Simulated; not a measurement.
# Pb: response to strain

Aim: deform Pb (zz strain of +3 %) and compute stress, forces and field gradients with LAPW, PAW and all-electron datasets made for the crystal.

Program: an electronic-structure code. Level of theory: DFT PBEsol, scalar-relativistic. These are calculated values, not measurements.

## Step 1: The starting structure

The structure is hexagonal, space group P6_3/mmc (No. 194). Conventional cell: a = 3.480 Å, b = 3.480 Å, c = 5.590 Å, α = 90.00°, β = 90.00°, γ = 120.00°. Pb (site symmetry -6m2) has 12 Pb at 3.44 to 3.48 Å as nearest neighbours.

Structure file:

```
Pb
1.0
     3.48000    0.00000    0.00000
    -1.74000    3.01377    0.00000
     0.00000    0.00000    5.59000
Pb
2
Direct
  0.33333 0.66667 0.25000
  0.66667 0.33333 0.75000
```

Atoms are numbered in the order of the input: Pb1, Pb2.

## Step 2: After the deformation

Space group P6_3/mmc before, P6_3/mmc after.

## Step 3: All-electron LAPW

Input file input.yaml:

```yaml
crystal:
  lattice:
    - [3.4800006906, 0.0, 0.0]
    - [-1.7400003453, 3.0137690032, 0.0]
    - [0.0, 0.0, 5.7577]
  atoms:
    - { symbol: Pb, position: [0.3333333333, 0.6666666667, 0.25] }
    - { symbol: Pb, position: [0.6666666667, 0.3333333333, 0.75] }
kpoints:
  mp_grid: { grid: [12, 12, 7] }
  band_path:
    path:
      - [0.0, 0.0, 0.0]
      - [0.5, 0.0, 0.0]
      - [0.3333333333, 0.3333333333, 0.0]
      - [0.0, 0.0, 0.0]
      - [0.0, 0.0, 0.5]
      - [0.5, 0.0, 0.5]
      - [0.3333333333, 0.3333333333, 0.5]
      - [0.0, 0.0, 0.5]
      - [0.5, 0.0, 0.5]
    npoints: 5
scf:
  occupations: { method: fermi_dirac, width: 0.05 }
hamiltonian:
  xc: pbesol
  pseudopotentials: { kind: all_electron, lapw: { basis_error: 0.0005 } }
output:
  forces: true
  stress: true
  eigenvalues: true
```

Command:

```
$ dft run input.yaml --threads 1 --pin off --max-ram 3072MiB --backend cpu --events-out ev --progress --plain --runs-dir out
```

What it wrote:

```text
LAPW: plane waves up to 6.669 Å⁻¹, error target 5.0e-4 eV per atom; small_component_spin mean_spin; Pb in spheres of 1.740 Å, 36 of its electrons in bands, Dirac shells []
Engine: dft
Pseudopotentials: kind: all_electron
Pseudopotential: Pb, LAPW, valence charge 36, Koelling and Harmon's equation, gaussian nucleus
Functional definition: PBEsol
  exchange = pbesol_x
  correlation = pbesol_c
Crystal: 2 atoms, lattice volume = 60.386 Å³
Basis set: ecut = 169.4299893823217 eV, 313 PW (Γ), exchange–correlation at level 2
Bands: 44, of which v1, the nominal top of the filled ones, is band 36 counted from 1 (35 counted from 0)
Symmetry: 24 space group operations
Space group: P63/mmc (ITA 194), of the structure as read, at distance tolerance 3.9e-5 Å
k-points: 76 of 1008
Non-local potential: Pb, projectors of the file, none
Initial density: superposition of atomic densities (chi_scale 0.1, normalization cell)
Initial wavefunctions: plane waves of lowest kinetic energy (no species holds an atomic orbital)
Functional: x = pbesol(κ = 0.804, μ = 0.12345679012345678), c = pbesol(β = 0.046)
iter 1 solved again at ethr=7.32e-6 eV; its pass at ethr=1.00e-1 eV (dr2=5.27e-3 eV) is discarded
SCF iter   1: F=—  HF=-1135830.323834 eV  |F-HF|=—  |Δ(HF+E_count)|=         —  Δρ=3.40e-3  dr2=5.32e-3  ethr=7.32e-6  ⟨swp⟩=3.9  Hψ=22171  notcnv=0
preconditioner: auto → LDOS  [metal: Δε(μ)=0.048 eV  Ē_g=19.694 eV  σ=0.050 eV  W_gap=0.23  n_scr=22 (ndim 8)  ℏωp=25.3 eV  f_vac=0.027  D(μ)=1.33/eV (n_scr^D=2)  β→1.0]
iter 2 solved again at ethr=6.64e-7 eV; its pass at ethr=7.32e-6 eV (dr2=4.78e-4 eV) is discarded
SCF iter   2: F=—  HF=-1135830.313201 eV  |F-HF|=—  |Δ(HF+E_count)|=   1.06e-2  Δρ=1.10e-3  dr2=4.78e-4  ethr=6.64e-7  ⟨swp⟩=2.0  Hψ=17177  notcnv=0
SCF iter   3: F=—  HF=-1135830.295567 eV  |F-HF|=—  |Δ(HF+E_count)|=   1.76e-2  Δρ=7.39e-4  dr2=2.43e-4  ethr=6.64e-7  ⟨swp⟩=3.0  Hψ=10645  notcnv=0
SCF iter   4: F=—  HF=-1135830.294608 eV  |F-HF|=—  |Δ(HF+E_count)|=   9.59e-4  Δρ=2.70e-4  dr2=3.30e-5  ethr=3.38e-7  ⟨swp⟩=2.0  Hψ=9820  notcnv=0
SCF iter   5: F=—  HF=-1135830.294594 eV  |F-HF|=—  |Δ(HF+E_count)|=   1.46e-5  Δρ=7.29e-5  dr2=2.50e-6  ethr=4.59e-8  ⟨swp⟩=2.0  Hψ=9820  notcnv=0
SCF iter   6: F=-1135830.294596 eV  HF=-1135830.294596 eV  |F-HF|=2.65e-8  |Δ(HF+E_count)|=   2.34e-6  Δρ=7.98e-6  dr2=3.44e-8  ethr=3.47e-9  ⟨swp⟩=2.1  Hψ=9827  notcnv=0
SCF 1 converged in 6 iterations: F = -1135830.294596 eV  dr2 = 3.44e-8
NSCF: frozen V_eff on 41 k-points
SCF converged after 6 iterations
Free energy (F): -1135830.294596 eV
Harris-Foulkes:  -1135830.294596 eV  (|F-HF|=2.65e-8)
Internal energy: -1135830.283979 eV  (E = F + TS)
E sigma→0 (E₀):  -1135830.289287 eV
Entropy (-TS):   -0.010617 eV (-5.309 meV/atom)
Fermi energy:    15.491768 eV
--- Per-component energies (eV) ---
  E_band       = -4396.687871
  E_kinetic    = 1309463.601760
  E_xc         = -20855.397291
  E_electrostatic = -2424438.488448  (all electrons and nuclei)
  E_smearing   = -0.010617  (= −TS)
  E_closure    = 0.000000  (closes the sum)
  E_atoms      = -1135822.357311  (free atoms, spherical and without spin; not in F)
  Σ components = -1135830.294596   (vs F -1135830.294596, Δ=0.00e0)
  Basis errors (estimates in eV, not in F): energy 9.1e-5 per atom: plane waves 8.9e-5 (6.4e-5 summed), levels above the bands 1.1e-97, relativity 5.4e-9, radial functions 1.8e-6, core shells 1.2e-9; eigenvalues (radial functions only) 1.3e-5; not estimated: angular momenta, meshes, grids; target (lapw.basis_error) 5.0e-4; muffin-tin radii Pb 1.740 Å
--- Forces (eV/Å), atoms counted from 1 ---
  atom   1  Pb     0.00000000     0.00000000     0.00000000
  atom   2  Pb     0.00000000    -0.00000000     0.00000000
  max |Σ_I F_I| component: 5.78e-19 eV/Å
--- Stress (GPa, compression-positive) ---
       -0.520498       0.000000       0.000000
        0.000000      -0.520498       0.000000
        0.000000       0.000000       0.282239
  P = ⅓ Tr σ = -0.2529 GPa (-2.529 kbar)
--- Band table (eV; the first three rows and the last of 76) ---
  k-point 0: bands = ["-124.0554", "-124.0553", "-113.1091", "-113.1091", "-113.1091", "-113.1091", "-113.1082", "-113.1082", "-113.1082", "-113.1082", "-113.1076", "-113.1076", "-113.1076", "-113.1076", "-113.1074", "-113.1074", "-65.8374", "-65.8374", "-65.8369", "-65.8369", "-65.8365", "-65.8334", "-1.4773", "-1.4528", "-1.4254", "-1.4254", "-1.4050", "-1.4050", "-1.3408", "-1.3408", "-1.1807", "-1.1807", "3.7757", "7.3242", "11.2981", "21.2985", "21.2985", "22.8943", "23.0441", "23.0441", "24.4870", "24.7187", "27.0774", "27.3054"]
  k-point 1: bands = ["-124.0554", "-124.0553", "-113.1091", "-113.1091", "-113.1091", "-113.1091", "-113.1082", "-113.1082", "-113.1082", "-113.1082", "-113.1076", "-113.1076", "-113.1076", "-113.1076", "-113.1074", "-113.1074", "-65.8374", "-65.8374", "-65.8369", "-65.8369", "-65.8364", "-65.8336", "-1.4749", "-1.4526", "-1.4313", "-1.4313", "-1.4092", "-1.4092", "-1.3260", "-1.3260", "-1.1855", "-1.1855", "3.8726", "6.9171", "11.9118", "21.3752", "21.3752", "21.6252", "22.9531", "22.9531", "24.5282", "24.7736", "26.7508", "27.6566"]
  k-point 2: bands = ["-124.0554", "-124.0553", "-113.1091", "-113.1091", "-113.1091", "-113.1091", "-113.1082", "-113.1082", "-113.1082", "-113.1082", "-113.1076", "-113.1076", "-113.1076", "-113.1076", "-113.1074", "-113.1074", "-65.8373", "-65.8373", "-65.8370", "-65.8370", "-65.8359", "-65.8340", "-1.4688", "-1.4531", "-1.4388", "-1.4388", "-1.4196", "-1.4196", "-1.2935", "-1.2935", "-1.2001", "-1.2001", "4.1634", "6.1101", "13.3360", "19.4337", "21.5963", "21.5963", "22.6952", "22.6952", "24.6490", "24.8990", "26.2643", "26.9448"]
  k-point 75: bands = ["-124.0553", "-124.0553", "-113.1091", "-113.1091", "-113.1091", "-113.1091", "-113.1082", "-113.1082", "-113.1082", "-113.1082", "-113.1076", "-113.1076", "-113.1076", "-113.1076", "-113.1074", "-113.1074", "-65.8392", "-65.8392", "-65.8392", "-65.8390", "-65.8346", "-65.8346", "-1.4684", "-1.4684", "-1.3995", "-1.3305", "-1.3060", "-1.3060", "-1.3003", "-1.2927", "-1.1748", "-1.1748", "8.5640", "8.5640", "13.1373", "13.1373", "13.7286", "14.3945", "20.1444", "20.1444", "23.5265", "24.6772", "24.6772", "25.2439"]
```

Run time: 26 s. Hardware: 1 thread of Arm Neoverse V2, shared host; peak memory 0.43 GiB.

In short: pressure -0.25 GPa; no gap.

## Step 4: Frozen-core PAW

Input file input.yaml:

```yaml
crystal:
  lattice:
    - [3.4800006906, 0.0, 0.0]
    - [-1.7400003453, 3.0137690032, 0.0]
    - [0.0, 0.0, 5.7577]
  atoms:
    - { symbol: Pb, position: [0.3333333333, 0.6666666667, 0.25] }
    - { symbol: Pb, position: [0.6666666667, 0.3333333333, 0.75] }
kpoints:
  mp_grid: { grid: [12, 12, 7] }
scf:
  occupations: { method: fermi_dirac, width: 0.05 }
hamiltonian:
  xc: pbesol
  pseudopotentials: { kind: paw }
output:
  forces: true
  stress: true
  eigenvalues: true
  efg: { contact_densities: true }
  write_density: true
  write_potential: true
  elf: true
  volumetric_format: npy
```

Command:

```
$ dft run input.yaml --threads 1 --pin off --max-ram 3072MiB --backend cpu --events-out ev --progress --plain --runs-dir out
```

What it wrote:

```text
Pb: output.efg is read without spin–orbit coupling, which moves field gradients at and beside such atoms by some per cent and up to a factor of two; PAW files take it under magnetization.noncollinear and magnetization.spin_orbit
[... 1 set-up line as earlier in the session ...]
Pseudopotentials: kind: paw
Pseudopotential: Pb, paw, valence charge 14, recommended cutoff 420 eV (normal)
[... 3 set-up lines as earlier in the session ...]
Crystal: 2 atoms, lattice volume = 60.386 Å³
Basis set: ecut = 420 eV, 1153 PW (Γ), exchange–correlation on 48×48×80 points (8 copies of the dense FFT grid, shifted against one another)
Bands: 18, of which v1, the nominal top of the filled ones, is band 14 counted from 1 (13 counted from 0)
[... 2 set-up lines as earlier in the session ...]
k-points: 76 of 1008
Non-local potential: Pb, projectors of the file, l = 0: 2, l = 1: 2, l = 2: 2, l = 3: 2
PAW form: soft (Blöchl's): semilocal exchange-correlation on the pseudo side does not see the compensation charge
PAW frozen core: Pb, regenerated for the run's functional, and the local potential with it (the file was generated under x = pbe(κ = 0.804, μ = 0.2195149727645171), c = pbe(β = 0.06672455060314922))
PAW one-centre angular grid: Pb, 590 points (default); XC on 64 Gauss nodes
Initial density: superposition of atomic densities (neutral atoms: chi_scale 0, normalization atom), corrected by the library's trained network
Initial wavefunctions: pseudopotential atomic-orbital guess
[... 1 set-up line as earlier in the session ...]
SCF iter   1: F=—  HF=-23509.860547 eV  |F-HF|=—  |Δ(HF+E_count)|=         —  Δρ=1.98e-3  dr2=1.90e-3  ethr=1.77e-3  ⟨swp⟩=6.3  Hψ=6565  notcnv=0
preconditioner: auto → Kerker (q_TF=auto, 2.400 Å⁻¹)  [metal: Δε(μ)=0.047 eV  Ē_g=16.702 eV  σ=0.050 eV  W_gap=0.22  n_scr=22 (ndim 8)  ℏωp=25.3 eV  f_vac=0.000  D(μ)=1.30/eV (n_scr^D=2)]
SCF iter   2: F=—  HF=-23509.858377 eV  |F-HF|=—  |Δ(HF+E_count)|=   2.17e-3  Δρ=1.30e-3  dr2=8.50e-4  ethr=6.79e-6  ⟨swp⟩=2.4  Hψ=3006  notcnv=0  defer=1
SCF iter   3: F=—  HF=-23509.858122 eV  |F-HF|=—  |Δ(HF+E_count)|=   2.55e-4  Δρ=6.62e-4  dr2=1.58e-4  ethr=3.04e-6  ⟨swp⟩=2.0  Hψ=2416  notcnv=0  defer=1
SCF iter   4: F=—  HF=-23509.858062 eV  |F-HF|=—  |Δ(HF+E_count)|=   6.03e-5  Δρ=7.25e-5  dr2=2.29e-6  ethr=5.66e-7  ⟨swp⟩=2.0  Hψ=2298  notcnv=0  defer=1
SCF iter   5: F=—  HF=-23509.858059 eV  |F-HF|=—  |Δ(HF+E_count)|=   2.96e-6  Δρ=3.80e-5  dr2=8.95e-7  ethr=8.18e-9  ⟨swp⟩=3.0  Hψ=2500  notcnv=0  defer=1
SCF iter   6: F=—  HF=-23509.858059 eV  |F-HF|=—  |Δ(HF+E_count)|=   1.22e-7  Δρ=2.49e-5  dr2=3.21e-7  ethr=3.20e-9  ⟨swp⟩=1.0  Hψ=1351  notcnv=0  defer=1
SCF iter   7: F=-23509.858058 eV  HF=-23509.858058 eV  |F-HF|=3.33e-8  |Δ(HF+E_count)|=   1.25e-7  Δρ=9.03e-6  dr2=3.56e-8  ethr=3.57e-10  ⟨swp⟩=8.5  Hψ=9384  notcnv=0
SCF 1 converged in 7 iterations: F = -23509.858058 eV  dr2 = 3.56e-8
SCF converged after 7 iterations
Free energy (F): -23509.858058 eV
Harris-Foulkes:  -23509.858058 eV  (|F-HF|=3.33e-8)
Internal energy: -23509.847456 eV  (E = F + TS)
E sigma→0 (E₀):  -23509.852757 eV
Entropy (-TS):   -0.010602 eV (-5.301 meV/atom)
Fermi energy:    10.773725 eV
--- Per-component energies (eV) ---
  E_band       = -75.436917
  E_kinetic    = 578.376673
  E_local      = -2028.255434  (includes V_loc(G=0)·N_el)
  E_nonlocal   = 703.251982
  E_hartree    = 803.787336
  E_xc         = -438.265949
  E_vxc        = -265.808438  (∫ρ·V_xc dr)
  E_paw        = -20511.168726  (= ΣΔE_a)
  E_vpaw       = -670.586762  (= ΣTr[D̂ρ^β])
  E_aug_tail   = 0.000092  (compensation charges beyond the density's cutoff)
  E_ewald      = -2617.697664
  E_core_change = 0.124233  (= ΣΔE_core)
  E_smearing   = -0.010602  (= −TS)
  E_closure    = -0.000000  (closes the sum)
  Σ components = -23509.858058   (vs F -23509.858058, Δ=0.00e0)
--- Forces (eV/Å), atoms counted from 1 ---
  atom   1  Pb     0.00000000    -0.00000000     0.00000000
  atom   2  Pb    -0.00000000     0.00000000     0.00000000
  max |Σ_I F_I| component: 4.63e-18 eV/Å
--- Stress (GPa, compression-positive) ---
       -0.529953       0.000000       0.000000
        0.000000      -0.529953       0.000000
        0.000000       0.000000       0.278317
  P = ⅓ Tr σ = -0.2605 GPa (-2.605 kbar)
--- PAW observables at the nuclei: V_zz in 10²¹ V/m², potentials from the cell's mean, atoms counted from 1 ---
  atom   1  Pb V_zz =    -2.060388   η = 0.0000   by run symmetry: allowed
            electrostatic potential = -17482.056570 V   contact ρ = 16511738.142481 e/Å³
  atom   2  Pb V_zz =    -2.060388   η = 0.0000   by run symmetry: allowed
            electrostatic potential = -17482.056570 V   contact ρ = 16511738.142481 e/Å³
--- Band table (eV; the first three rows and the last of 76) ---
  k-point 0: bands = ["-6.1923", "-6.1677", "-6.1407", "-6.1407", "-6.1203", "-6.1203", "-6.0558", "-6.0558", "-5.8956", "-5.8956", "-0.9425", "2.6059", "6.5804", "16.5808", "16.5808", "18.1769", "18.3263", "18.3263"]
  k-point 1: bands = ["-6.1899", "-6.1676", "-6.1466", "-6.1466", "-6.1244", "-6.1244", "-6.0410", "-6.0410", "-5.9004", "-5.9004", "-0.8457", "2.1989", "7.1940", "16.6576", "16.6576", "16.9068", "18.2354", "18.2354"]
  k-point 2: bands = ["-6.1838", "-6.1680", "-6.1540", "-6.1540", "-6.1348", "-6.1348", "-6.0085", "-6.0085", "-5.9151", "-5.9151", "-0.5549", "1.3919", "8.6180", "14.7150", "16.8787", "16.8787", "17.9775", "17.9775"]
  k-point 75: bands = ["-6.1834", "-6.1834", "-6.1145", "-6.0456", "-6.0213", "-6.0213", "-6.0155", "-6.0079", "-5.8896", "-5.8896", "3.8454", "3.8454", "8.4196", "8.4196", "9.0110", "9.6769", "15.4265", "15.4265"]
```

Wall time 6.3 s (1 thread of Arm Neoverse V2, shared host); peak memory 0.41 GiB.

Read from it: pressure -0.26 GPa; no gap; Vzz Pb1 -2.06 (η = 0.00) (10²¹ V/m²).

Density in a lattice plane of the grid's cell (edges 3.48 and 5.76 Å, at 0.333 of the third edge), which holds Pb.

Ten even steps from '0' (0.08 e/Å³) to '9' (9.49 e/Å³):
```
00000000000000
00000000011000
00000001233210
00000012577420
00000013799520
00000012577420
00000001233210
00000000011000
00000000000000
00000000000000
00000000000000
00000000000000
00000000000000
00000000000000
00000000000000
00000000000000
00000000000000
00000000000000
00000000000000
00000000000000
```
Columns run along the first of these edges and rows up along the second, over one cell in 14 and 20 even steps from the bottom left corner. Atoms in the plane (fractional): Pb at (0.67, 0.75).

ELF in the same plane.

Ten even steps from '0' (0.00) to '9' (0.41):
```
54444578888876
75445789999998
86457899655799
86557896100379
87557994000169
86557896100389
86457899645799
75445789999998
54444578888876
44444456677655
56665544555444
77877654444456
88888765444457
89998876444567
89999876544567
89998876444567
88888765444457
77887654444456
56665544555544
44444456777655
```
Columns run along the first of these edges and rows up along the second, over one cell in 14 and 20 even steps from the bottom left corner. Atoms in the plane (fractional): Pb at (0.67, 0.75).

Both are smooth fields of the valence electrons: close to the nuclei they are not physical.

[end of part 1 of 2]
